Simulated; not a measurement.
# BGeHCl (quartet): wB97M-V, B2PLYP over a scan of the distance B2–Ge3, cc-pVDZ

Aim: run BGeHCl (quartet) with these functionals over a scan of the distance B2–Ge3, and hold them against the top wave-function level at the same points.

Method: cc-pVDZ, all electrons in the functionals, frozen cores in the correlation of double hybrids and RPA; program: unnamed code, Gaussian basis.

Plan: wB97M-V, B2PLYP, at 1.643 Å; 1.832 Å; 2.007 Å; 2.201 Å; 2.449 Å; 2.714 Å; 3.225 Å; 3.789 Å; 4.484 Å; 5.362 Å; 6.812 Å (not every functional at every point).

23 further runs of the same task are left out: 1 for a mislabelled method, 18 that didn't finish, 4 set aside as unsound or not needed.

## 1. The geometry

The geometry derives from a PBE0/def2-TZVP stationary point (not a proven minimum). One bond is set to the value named and the two fragments are kept rigid. No spin-orbit coupling is included. The filled d shell of Ge may be among the frozen orbitals whatever the setting's name suggests; the logs give the count.

4 atoms, charge 0, spin multiplicity 4.

Atoms are counted from 1 here; the program's logs count them from 0.

Bond lengths: Cl1–B2 1.724 Å, B2–Ge3 2.007 Å, Ge3–H4 1.547 Å. Angles: Cl1–B2–Ge3 123.1°, B2–Ge3–H4 123.1°.

No dispersion term is added; wB97M-V holds VV10 nonlocal correlation.

The geometry shown and the zero of energy belong to the point 2.007 Å. The yardstick, UCCSDT(Q), and other wave-function levels (R restricted, U unrestricted, valence and pair active spaces) come from earlier runs.

## 2. wB97M-V, 1.643 Å

File in.yaml:

```yaml
crystal:
  periodic: [false, false, false]
  atoms:
    - {symbol: Cl, position_ang: [0.000000, -0.198712, 1.959368]}
    - {symbol: B, position_ang: [0.000000, 0.694684, 0.484486]}
    - {symbol: Ge, position_ang: [0.000000, -0.017304, -0.996231]}
    - {symbol: H, position_ang: [0.000000, 0.785449, -2.318615]}
basis:
  gaussian: {orbitals: cc-pVDZ}
magnetization: {spin_polarized: true, initial_magnetization: 3}
hamiltonian: {xc: {name: wB97M-V}}
output: {orbitals: {seedname: orbitals}}
```

On the command line:

```bash
$ dft run in.yaml --threads 1 --pin off --events-out ev --progress --plain --max-ram 2393MiB
```

The log of the run (excerpt; [...] marks lines left out):

```text
Functional definition: wB97M-V
  name "wB97M-V"
  cite "Mardirossian & Head-Gordon, J. Chem. Phys. 144, 214110 (2016) doi:10.1063/1.4952647"
  cite "Becke, J. Chem. Phys. 107, 8554 (1997) doi:10.1063/1.475007"
  cite "Vydrov & Van Voorhis, J. Chem. Phys. 133, 244103 (2010) doi:10.1063/1.3521275"
  # Of w^i u^j: cxij and so on, Table III.
[...]
  gx(w, u) = 1 - cx + cx01*u + cx10*w
  gss(w, u) = css00 + css04*u^4 + css10*w + css20*w^2 + css43*w^4*u^3
  gos(w, u) = cos00 + cos10*w + (cos20 + cos21*u)*w^2 + (cos60 + cos61*u)*w^6
[...]
      + integral(e_c_pw_mod_opposite_spin*gos(b97_w_opposite, b97_u_opposite)) + vv10(b, c)
698 factors; integrals over basis functions are off by at most 1.0e-3 eV
184 factors; integrals over basis functions are off by at most 6.7e-6 eV
[...]
mean field -69723.50555580 eV, -2562.2915688862 hartree, gradient 3.8e-5 eV, S^2 3.753062; 0 other end points of the search recorded, 0 dependent functions left out
reference -69723.50558727 eV, -2562.2915700426 hartree; 29, 26 occupied and 35, 38 virtual orbitals, 698 factors
Total energy: -69723.50558727 eV, -2562.2915700426 hartree
```

Wall time 14 s (1 thread of Arm Neoverse V1, shared host).

From the report: ⟨S²⟩ of the determinant 3.753 (pure quartet: 3.75).

## 3. wB97M-V, 1.832 Å

File in.yaml:

```yaml
crystal:
  periodic: [false, false, false]
  atoms:
    - {symbol: Cl, position_ang: [0.000000, -0.148409, 2.063983]}
    - {symbol: B, position_ang: [0.000000, 0.744987, 0.589101]}
    - {symbol: Ge, position_ang: [0.000000, -0.048904, -1.061948]}
    - {symbol: H, position_ang: [0.000000, 0.753849, -2.384332]}
basis:
  gaussian: {orbitals: cc-pVDZ}
magnetization: {spin_polarized: true, initial_magnetization: 3}
hamiltonian: {xc: {name: wB97M-V}}
output: {forces: true, orbitals: {seedname: orbitals}}
```

The command is unchanged.

The log of the run (excerpt; [...] marks lines left out):

```text
Functional definition: wB97M-V
  name "wB97M-V"
  cite "Mardirossian & Head-Gordon, J. Chem. Phys. 144, 214110 (2016) doi:10.1063/1.4952647"
  cite "Becke, J. Chem. Phys. 107, 8554 (1997) doi:10.1063/1.475007"
  cite "Vydrov & Van Voorhis, J. Chem. Phys. 133, 244103 (2010) doi:10.1063/1.3521275"
  # Of w^i u^j: cxij and so on, Table III.
[...]
  gx(w, u) = 1 - cx + cx01*u + cx10*w
  gss(w, u) = css00 + css04*u^4 + css10*w + css20*w^2 + css43*w^4*u^3
  gos(w, u) = cos00 + cos10*w + (cos20 + cos21*u)*w^2 + (cos60 + cos61*u)*w^6
[...]
      + integral(e_c_pw_mod_opposite_spin*gos(b97_w_opposite, b97_u_opposite)) + vv10(b, c)
698 factors; integrals over basis functions are off by at most 1.0e-3 eV
184 factors; integrals over basis functions are off by at most 7.6e-6 eV
[...]
mean field -69724.87531855 eV, -2562.3419067387 hartree, gradient 7.7e-5 eV, S^2 3.752874; 0 other end points of the search recorded, 0 dependent functions left out
[...]
reference -69724.87535035 eV, -2562.3419079074 hartree; 29, 26 occupied and 35, 38 virtual orbitals, 698 factors
Total energy: -69724.87535035 eV, -2562.3419079074 hartree
Atom 0 at     0.000000    -0.148409     2.063983 Å, force    -0.000000    -0.268989     0.574133 eV/Å
Atom 1 at     0.000000     0.744987     0.589101 Å, force     0.000000     1.767496     2.788731 eV/Å
Atom 2 at     0.000000    -0.048904    -1.061948 Å, force    -0.000000    -1.452282    -3.340067 eV/Å
Atom 3 at     0.000000     0.753849    -2.384332 Å, force    -0.000000    -0.046225    -0.022797 eV/Å
Dipole moment:     0.000000    -0.134249    -0.268528 e Å
```

It took 17 s on 1 thread of Arm Neoverse V1, shared host.

From the report: ⟨S²⟩ of the determinant 3.753 (pure quartet: 3.75).

## 4. wB97M-V, 2.007 Å

File in.yaml:

```yaml
crystal:
  periodic: [false, false, false]
  atoms:
    - {symbol: Cl, position_ang: [0.000000, -0.101777, 2.160962]}
    - {symbol: B, position_ang: [0.000000, 0.791619, 0.686080]}
    - {symbol: Ge, position_ang: [0.000000, -0.078196, -1.122868]}
    - {symbol: H, position_ang: [0.000000, 0.724557, -2.445252]}
basis:
  gaussian: {orbitals: cc-pVDZ}
magnetization: {spin_polarized: true, initial_magnetization: 3}
hamiltonian: {xc: {name: wB97M-V}}
output: {forces: true, orbitals: {seedname: orbitals}}
```

The command is unchanged.

The log of the run (excerpt; [...] marks lines left out):

```text
Functional definition: wB97M-V
  name "wB97M-V"
  cite "Mardirossian & Head-Gordon, J. Chem. Phys. 144, 214110 (2016) doi:10.1063/1.4952647"
  cite "Becke, J. Chem. Phys. 107, 8554 (1997) doi:10.1063/1.475007"
  cite "Vydrov & Van Voorhis, J. Chem. Phys. 133, 244103 (2010) doi:10.1063/1.3521275"
  # Of w^i u^j: cxij and so on, Table III.
[...]
  gx(w, u) = 1 - cx + cx01*u + cx10*w
  gss(w, u) = css00 + css04*u^4 + css10*w + css20*w^2 + css43*w^4*u^3
  gos(w, u) = cos00 + cos10*w + (cos20 + cos21*u)*w^2 + (cos60 + cos61*u)*w^6
[...]
      + integral(e_c_pw_mod_opposite_spin*gos(b97_w_opposite, b97_u_opposite)) + vv10(b, c)
698 factors; integrals over basis functions are off by at most 1.1e-3 eV
185 factors; integrals over basis functions are off by at most 8.3e-6 eV
[...]
mean field -69725.16302492 eV, -2562.3524797527 hartree, gradient 4.2e-5 eV, S^2 3.752829; 0 other end points of the search recorded, 0 dependent functions left out
[...]
reference -69725.16305715 eV, -2562.3524809374 hartree; 29, 26 occupied and 35, 38 virtual orbitals, 698 factors
Total energy: -69725.16305715 eV, -2562.3524809374 hartree
Atom 0 at     0.000000    -0.101777     2.160962 Å, force    -0.000000    -0.267017     0.401062 eV/Å
Atom 1 at     0.000000     0.791619     0.686080 Å, force     0.000000     0.315705    -0.379029 eV/Å
Atom 2 at     0.000000    -0.078196    -1.122868 Å, force    -0.000000    -0.054204    -0.054555 eV/Å
Atom 3 at     0.000000     0.724557    -2.445252 Å, force     0.000000     0.005516     0.032522 eV/Å
Dipole moment:     0.000000    -0.125070    -0.233681 e Å
```

Run time: 17 s. Hardware: 1 thread of Arm Neoverse V1, shared host.

From the report: ⟨S²⟩ of the determinant 3.753 (pure quartet: 3.75).

## 5. wB97M-V, 2.201 Å

File in.yaml:

```yaml
crystal:
  periodic: [false, false, false]
  atoms:
    - {symbol: Cl, position_ang: [0.000000, -0.050198, 2.268231]}
    - {symbol: B, position_ang: [0.000000, 0.843198, 0.793349]}
    - {symbol: Ge, position_ang: [0.000000, -0.110597, -1.190252]}
    - {symbol: H, position_ang: [0.000000, 0.692156, -2.512636]}
basis:
  gaussian: {orbitals: cc-pVDZ}
magnetization: {spin_polarized: true, initial_magnetization: 3}
hamiltonian: {xc: {name: wB97M-V}}
output: {forces: true, orbitals: {seedname: orbitals}}
```

The command is unchanged.

The log of the run (excerpt; [...] marks lines left out):

```text
Functional definition: wB97M-V
  name "wB97M-V"
  cite "Mardirossian & Head-Gordon, J. Chem. Phys. 144, 214110 (2016) doi:10.1063/1.4952647"
  cite "Becke, J. Chem. Phys. 107, 8554 (1997) doi:10.1063/1.475007"
  cite "Vydrov & Van Voorhis, J. Chem. Phys. 133, 244103 (2010) doi:10.1063/1.3521275"
  # Of w^i u^j: cxij and so on, Table III.
[...]
  gx(w, u) = 1 - cx + cx01*u + cx10*w
  gss(w, u) = css00 + css04*u^4 + css10*w + css20*w^2 + css43*w^4*u^3
  gos(w, u) = cos00 + cos10*w + (cos20 + cos21*u)*w^2 + (cos60 + cos61*u)*w^6
[...]
      + integral(e_c_pw_mod_opposite_spin*gos(b97_w_opposite, b97_u_opposite)) + vv10(b, c)
698 factors; integrals over basis functions are off by at most 1.1e-3 eV
186 factors; integrals over basis functions are off by at most 8.9e-6 eV
[...]
mean field -69724.97043447 eV, -2562.3454021843 hartree, gradient 5.5e-5 eV, S^2 3.752904; 1 other end points of the search recorded, 0 dependent functions left out
[...]
reference -69724.97046727 eV, -2562.3454033897 hartree; 29, 26 occupied and 35, 38 virtual orbitals, 698 factors
Total energy: -69724.97046727 eV, -2562.3454033897 hartree
Atom 0 at     0.000000    -0.050198     2.268231 Å, force     0.000000    -0.242884     0.209408 eV/Å
Atom 1 at     0.000000     0.843198     0.793349 Å, force    -0.000000    -0.402996    -1.847108 eV/Å
Atom 2 at     0.000000    -0.110597    -1.190252 Å, force     0.000000     0.587392     1.597363 eV/Å
Atom 3 at     0.000000     0.692156    -2.512636 Å, force     0.000000     0.058487     0.040337 eV/Å
Dipole moment:    -0.000000    -0.106437    -0.157530 e Å
```

Run time: 17 s. Hardware: 1 thread of Arm Neoverse V1, shared host.

From the report: ⟨S²⟩ of the determinant 3.753 (pure quartet: 3.75).

From 2.007 Å: +4.4 kcal/mol.

## 6. wB97M-V, 2.449 Å

File in.yaml:

```yaml
crystal:
  periodic: [false, false, false]
  atoms:
    - {symbol: Cl, position_ang: [0.000000, 0.015808, 2.405504]}
    - {symbol: B, position_ang: [0.000000, 0.909204, 0.930622]}
    - {symbol: Ge, position_ang: [0.000000, -0.152061, -1.276484]}
    - {symbol: H, position_ang: [0.000000, 0.650692, -2.598868]}
basis:
  gaussian: {orbitals: cc-pVDZ}
magnetization: {spin_polarized: true, initial_magnetization: 3}
hamiltonian: {xc: {name: wB97M-V}}
output: {orbitals: {seedname: orbitals}}
```

Same command.

The log of the run (excerpt; [...] marks lines left out):

```text
Functional definition: wB97M-V
  name "wB97M-V"
  cite "Mardirossian & Head-Gordon, J. Chem. Phys. 144, 214110 (2016) doi:10.1063/1.4952647"
  cite "Becke, J. Chem. Phys. 107, 8554 (1997) doi:10.1063/1.475007"
  cite "Vydrov & Van Voorhis, J. Chem. Phys. 133, 244103 (2010) doi:10.1063/1.3521275"
  # Of w^i u^j: cxij and so on, Table III.
[...]
  gx(w, u) = 1 - cx + cx01*u + cx10*w
  gss(w, u) = css00 + css04*u^4 + css10*w + css20*w^2 + css43*w^4*u^3
  gos(w, u) = cos00 + cos10*w + (cos20 + cos21*u)*w^2 + (cos60 + cos61*u)*w^6
[...]
      + integral(e_c_pw_mod_opposite_spin*gos(b97_w_opposite, b97_u_opposite)) + vv10(b, c)
699 factors; integrals over basis functions are off by at most 1.1e-3 eV
186 factors; integrals over basis functions are off by at most 9.8e-6 eV
[...]
mean field -69724.42587920 eV, -2562.3253901473 hartree, gradient 1.7e-5 eV, S^2 3.753291; 1 other end points of the search recorded, 0 dependent functions left out
reference -69724.42591266 eV, -2562.3253913770 hartree; 29, 26 occupied and 35, 38 virtual orbitals, 699 factors
Total energy: -69724.42591266 eV, -2562.3253913770 hartree
```

Run time: 17 s. Hardware: 1 thread of Arm Neoverse V1, shared host.

From the report: ⟨S²⟩ of the determinant 3.753 (pure quartet: 3.75).

From 2.007 Å: +17.0 kcal/mol.

## 7. wB97M-V, 2.714 Å

File in.yaml:

```yaml
crystal:
  periodic: [false, false, false]
  atoms:
    - {symbol: Cl, position_ang: [0.000000, 0.086339, 2.552187]}
    - {symbol: B, position_ang: [0.000000, 0.979735, 1.077305]}
    - {symbol: Ge, position_ang: [0.000000, -0.196367, -1.368627]}
    - {symbol: H, position_ang: [0.000000, 0.606386, -2.691011]}
basis:
  gaussian: {orbitals: cc-pVDZ}
magnetization: {spin_polarized: true, initial_magnetization: 3}
hamiltonian: {xc: {name: wB97M-V}}
output: {forces: true, orbitals: {seedname: orbitals}}
```

Same command.

The log of the run (excerpt; [...] marks lines left out):

```text
Functional definition: wB97M-V
  name "wB97M-V"
  cite "Mardirossian & Head-Gordon, J. Chem. Phys. 144, 214110 (2016) doi:10.1063/1.4952647"
  cite "Becke, J. Chem. Phys. 107, 8554 (1997) doi:10.1063/1.475007"
  cite "Vydrov & Van Voorhis, J. Chem. Phys. 133, 244103 (2010) doi:10.1063/1.3521275"
  # Of w^i u^j: cxij and so on, Table III.
[...]
  gx(w, u) = 1 - cx + cx01*u + cx10*w
  gss(w, u) = css00 + css04*u^4 + css10*w + css20*w^2 + css43*w^4*u^3
  gos(w, u) = cos00 + cos10*w + (cos20 + cos21*u)*w^2 + (cos60 + cos61*u)*w^6
[...]
      + integral(e_c_pw_mod_opposite_spin*gos(b97_w_opposite, b97_u_opposite)) + vv10(b, c)
700 factors; integrals over basis functions are off by at most 1.2e-3 eV
186 factors; integrals over basis functions are off by at most 1.1e-5 eV
[...]
mean field -69723.77984652 eV, -2562.3016488841 hartree, gradient 5.2e-5 eV, S^2 3.755658; 3 other end points of the search recorded, 0 dependent functions left out
[...]
reference -69723.77988065 eV, -2562.3016501386 hartree; 29, 26 occupied and 35, 38 virtual orbitals, 700 factors
Total energy: -69723.77988065 eV, -2562.3016501386 hartree
Atom 0 at     0.000000     0.086339     2.552187 Å, force     0.000000    -0.128080    -0.141474 eV/Å
Atom 1 at     0.000000     0.979735     1.077305 Å, force    -0.000000    -0.732513    -2.043964 eV/Å
Atom 2 at     0.000000    -0.196367    -1.368627 Å, force    -0.000000     0.713090     2.241494 eV/Å
Atom 3 at     0.000000     0.606386    -2.691011 Å, force     0.000000     0.147503    -0.056056 eV/Å
Dipole moment:     0.000000    -0.045841     0.106312 e Å
```

Run time: 21 s. Hardware: 1 thread of Arm Neoverse V1, shared host.

From the report: ⟨S²⟩ of the determinant 3.756 (pure quartet: 3.75).

From 2.007 Å: +31.9 kcal/mol.

## 8. wB97M-V, 3.225 Å

File in.yaml:

```yaml
crystal:
  periodic: [false, false, false]
  atoms:
    - {symbol: Cl, position_ang: [0.000000, 0.222344, 2.835035]}
    - {symbol: B, position_ang: [0.000000, 1.115740, 1.360153]}
    - {symbol: Ge, position_ang: [0.000000, -0.281802, -1.546306]}
    - {symbol: H, position_ang: [0.000000, 0.520951, -2.868690]}
basis:
  gaussian: {orbitals: cc-pVDZ}
magnetization: {spin_polarized: true, initial_magnetization: 3}
hamiltonian: {xc: {name: wB97M-V}}
output: {orbitals: {seedname: orbitals}}
```

The command is unchanged.

The log of the run (excerpt; [...] marks lines left out):

```text
Functional definition: wB97M-V
  name "wB97M-V"
  cite "Mardirossian & Head-Gordon, J. Chem. Phys. 144, 214110 (2016) doi:10.1063/1.4952647"
  cite "Becke, J. Chem. Phys. 107, 8554 (1997) doi:10.1063/1.475007"
  cite "Vydrov & Van Voorhis, J. Chem. Phys. 133, 244103 (2010) doi:10.1063/1.3521275"
  # Of w^i u^j: cxij and so on, Table III.
[...]
  gx(w, u) = 1 - cx + cx01*u + cx10*w
  gss(w, u) = css00 + css04*u^4 + css10*w + css20*w^2 + css43*w^4*u^3
  gos(w, u) = cos00 + cos10*w + (cos20 + cos21*u)*w^2 + (cos60 + cos61*u)*w^6
[...]
      + integral(e_c_pw_mod_opposite_spin*gos(b97_w_opposite, b97_u_opposite)) + vv10(b, c)
700 factors; integrals over basis functions are off by at most 1.2e-3 eV
188 factors; integrals over basis functions are off by at most 1.3e-5 eV
[...]
mean field -69723.01054773 eV, -2562.2733776752 hartree, gradient 2.6e-5 eV, S^2 3.776088; 2 other end points of the search recorded, 0 dependent functions left out
reference -69723.01058279 eV, -2562.2733789635 hartree; 29, 26 occupied and 35, 38 virtual orbitals, 700 factors
Total energy: -69723.01058279 eV, -2562.2733789635 hartree
```

Run time: 19 s. Hardware: 1 thread of Arm Neoverse V1, shared host.

From the report: ⟨S²⟩ of the determinant 3.776 (pure quartet: 3.75).

From 2.007 Å: +49.6 kcal/mol.

## 9. wB97M-V, 3.789 Å

File in.yaml:

```yaml
crystal:
  periodic: [false, false, false]
  atoms:
    - {symbol: Cl, position_ang: [0.000000, 0.372455, 3.147220]}
    - {symbol: B, position_ang: [0.000000, 1.265851, 1.672338]}
    - {symbol: Ge, position_ang: [0.000000, -0.376099, -1.742413]}
    - {symbol: H, position_ang: [0.000000, 0.426654, -3.064797]}
basis:
  gaussian: {orbitals: cc-pVDZ}
magnetization: {spin_polarized: true, initial_magnetization: 3}
hamiltonian: {xc: {name: wB97M-V}}
output: {forces: true, orbitals: {seedname: orbitals}}
```

Launched as before.

The log of the run (excerpt; [...] marks lines left out):

```text
Functional definition: wB97M-V
  name "wB97M-V"
  cite "Mardirossian & Head-Gordon, J. Chem. Phys. 144, 214110 (2016) doi:10.1063/1.4952647"
  cite "Becke, J. Chem. Phys. 107, 8554 (1997) doi:10.1063/1.475007"
  cite "Vydrov & Van Voorhis, J. Chem. Phys. 133, 244103 (2010) doi:10.1063/1.3521275"
  # Of w^i u^j: cxij and so on, Table III.
[...]
  gx(w, u) = 1 - cx + cx01*u + cx10*w
  gss(w, u) = css00 + css04*u^4 + css10*w + css20*w^2 + css43*w^4*u^3
  gos(w, u) = cos00 + cos10*w + (cos20 + cos21*u)*w^2 + (cos60 + cos61*u)*w^6
[...]
      + integral(e_c_pw_mod_opposite_spin*gos(b97_w_opposite, b97_u_opposite)) + vv10(b, c)
700 factors; integrals over basis functions are off by at most 1.2e-3 eV
188 factors; integrals over basis functions are off by at most 1.5e-5 eV
[...]
mean field -69722.86626078 eV, -2562.2680752275 hartree, gradient 7.2e-5 eV, S^2 3.755562; 0 other end points of the search recorded, 0 dependent functions left out
[...]
reference -69722.86629753 eV, -2562.2680765781 hartree; 29, 26 occupied and 35, 38 virtual orbitals, 700 factors
Total energy: -69722.86629753 eV, -2562.2680765781 hartree
Atom 0 at     0.000000     0.372455     3.147220 Å, force     0.000000    -0.159706     0.231774 eV/Å
Atom 1 at     0.000000     1.265851     1.672338 Å, force    -0.000000     0.120153    -0.319368 eV/Å
Atom 2 at     0.000000    -0.376099    -1.742413 Å, force     0.000000    -0.110906     0.359994 eV/Å
Atom 3 at     0.000000     0.426654    -3.064797 Å, force     0.000000     0.150459    -0.272401 eV/Å
Dipole moment:    -0.000000    -0.079123     0.256835 e Å
```

Wall time 17 s (1 thread of Arm Neoverse V1, shared host).

From the report: ⟨S²⟩ of the determinant 3.756 (pure quartet: 3.75).

From 2.007 Å: +53.0 kcal/mol.

## 10. wB97M-V, 4.484 Å

File in.yaml:

```yaml
crystal:
  periodic: [false, false, false]
  atoms:
    - {symbol: Cl, position_ang: [0.000000, 0.557432, 3.531915]}
    - {symbol: B, position_ang: [0.000000, 1.450828, 2.057033]}
    - {symbol: Ge, position_ang: [0.000000, -0.492297, -1.984070]}
    - {symbol: H, position_ang: [0.000000, 0.310456, -3.306454]}
basis:
  gaussian: {orbitals: cc-pVDZ}
magnetization: {spin_polarized: true, initial_magnetization: 3}
hamiltonian: {xc: {name: wB97M-V}}
output: {forces: true, orbitals: {seedname: orbitals}}
```

The command is unchanged.

The log of the run (excerpt; [...] marks lines left out):

```text
Functional definition: wB97M-V
  name "wB97M-V"
  cite "Mardirossian & Head-Gordon, J. Chem. Phys. 144, 214110 (2016) doi:10.1063/1.4952647"
  cite "Becke, J. Chem. Phys. 107, 8554 (1997) doi:10.1063/1.475007"
  cite "Vydrov & Van Voorhis, J. Chem. Phys. 133, 244103 (2010) doi:10.1063/1.3521275"
  # Of w^i u^j: cxij and so on, Table III.
[...]
  gx(w, u) = 1 - cx + cx01*u + cx10*w
  gss(w, u) = css00 + css04*u^4 + css10*w + css20*w^2 + css43*w^4*u^3
  gos(w, u) = cos00 + cos10*w + (cos20 + cos21*u)*w^2 + (cos60 + cos61*u)*w^6
[...]
      + integral(e_c_pw_mod_opposite_spin*gos(b97_w_opposite, b97_u_opposite)) + vv10(b, c)
700 factors; integrals over basis functions are off by at most 1.2e-3 eV
189 factors; integrals over basis functions are off by at most 1.8e-5 eV
[...]
mean field -69722.83309917 eV, -2562.2668565607 hartree, gradient 4.8e-5 eV, S^2 3.752501; 0 other end points of the search recorded, 0 dependent functions left out
[...]
reference -69722.83313777 eV, -2562.2668579795 hartree; 29, 26 occupied and 35, 38 virtual orbitals, 700 factors
Total energy: -69722.83313777 eV, -2562.2668579795 hartree
Atom 0 at     0.000000     0.557432     3.531915 Å, force     0.000000    -0.171561     0.276358 eV/Å
Atom 1 at     0.000000     1.450828     2.057033 Å, force    -0.000000     0.163114    -0.294366 eV/Å
Atom 2 at     0.000000    -0.492297    -1.984070 Å, force     0.000000    -0.155997     0.295477 eV/Å
Atom 3 at     0.000000     0.310456    -3.306454 Å, force     0.000000     0.164444    -0.277469 eV/Å
Dipole moment:     0.000000    -0.107045     0.221885 e Å
```

It took 16 s on 1 thread of Arm Neoverse V1, shared host.

From the report: ⟨S²⟩ of the determinant 3.753 (pure quartet: 3.75).

From 2.007 Å: +53.7 kcal/mol.

[end of part 1 of 2]
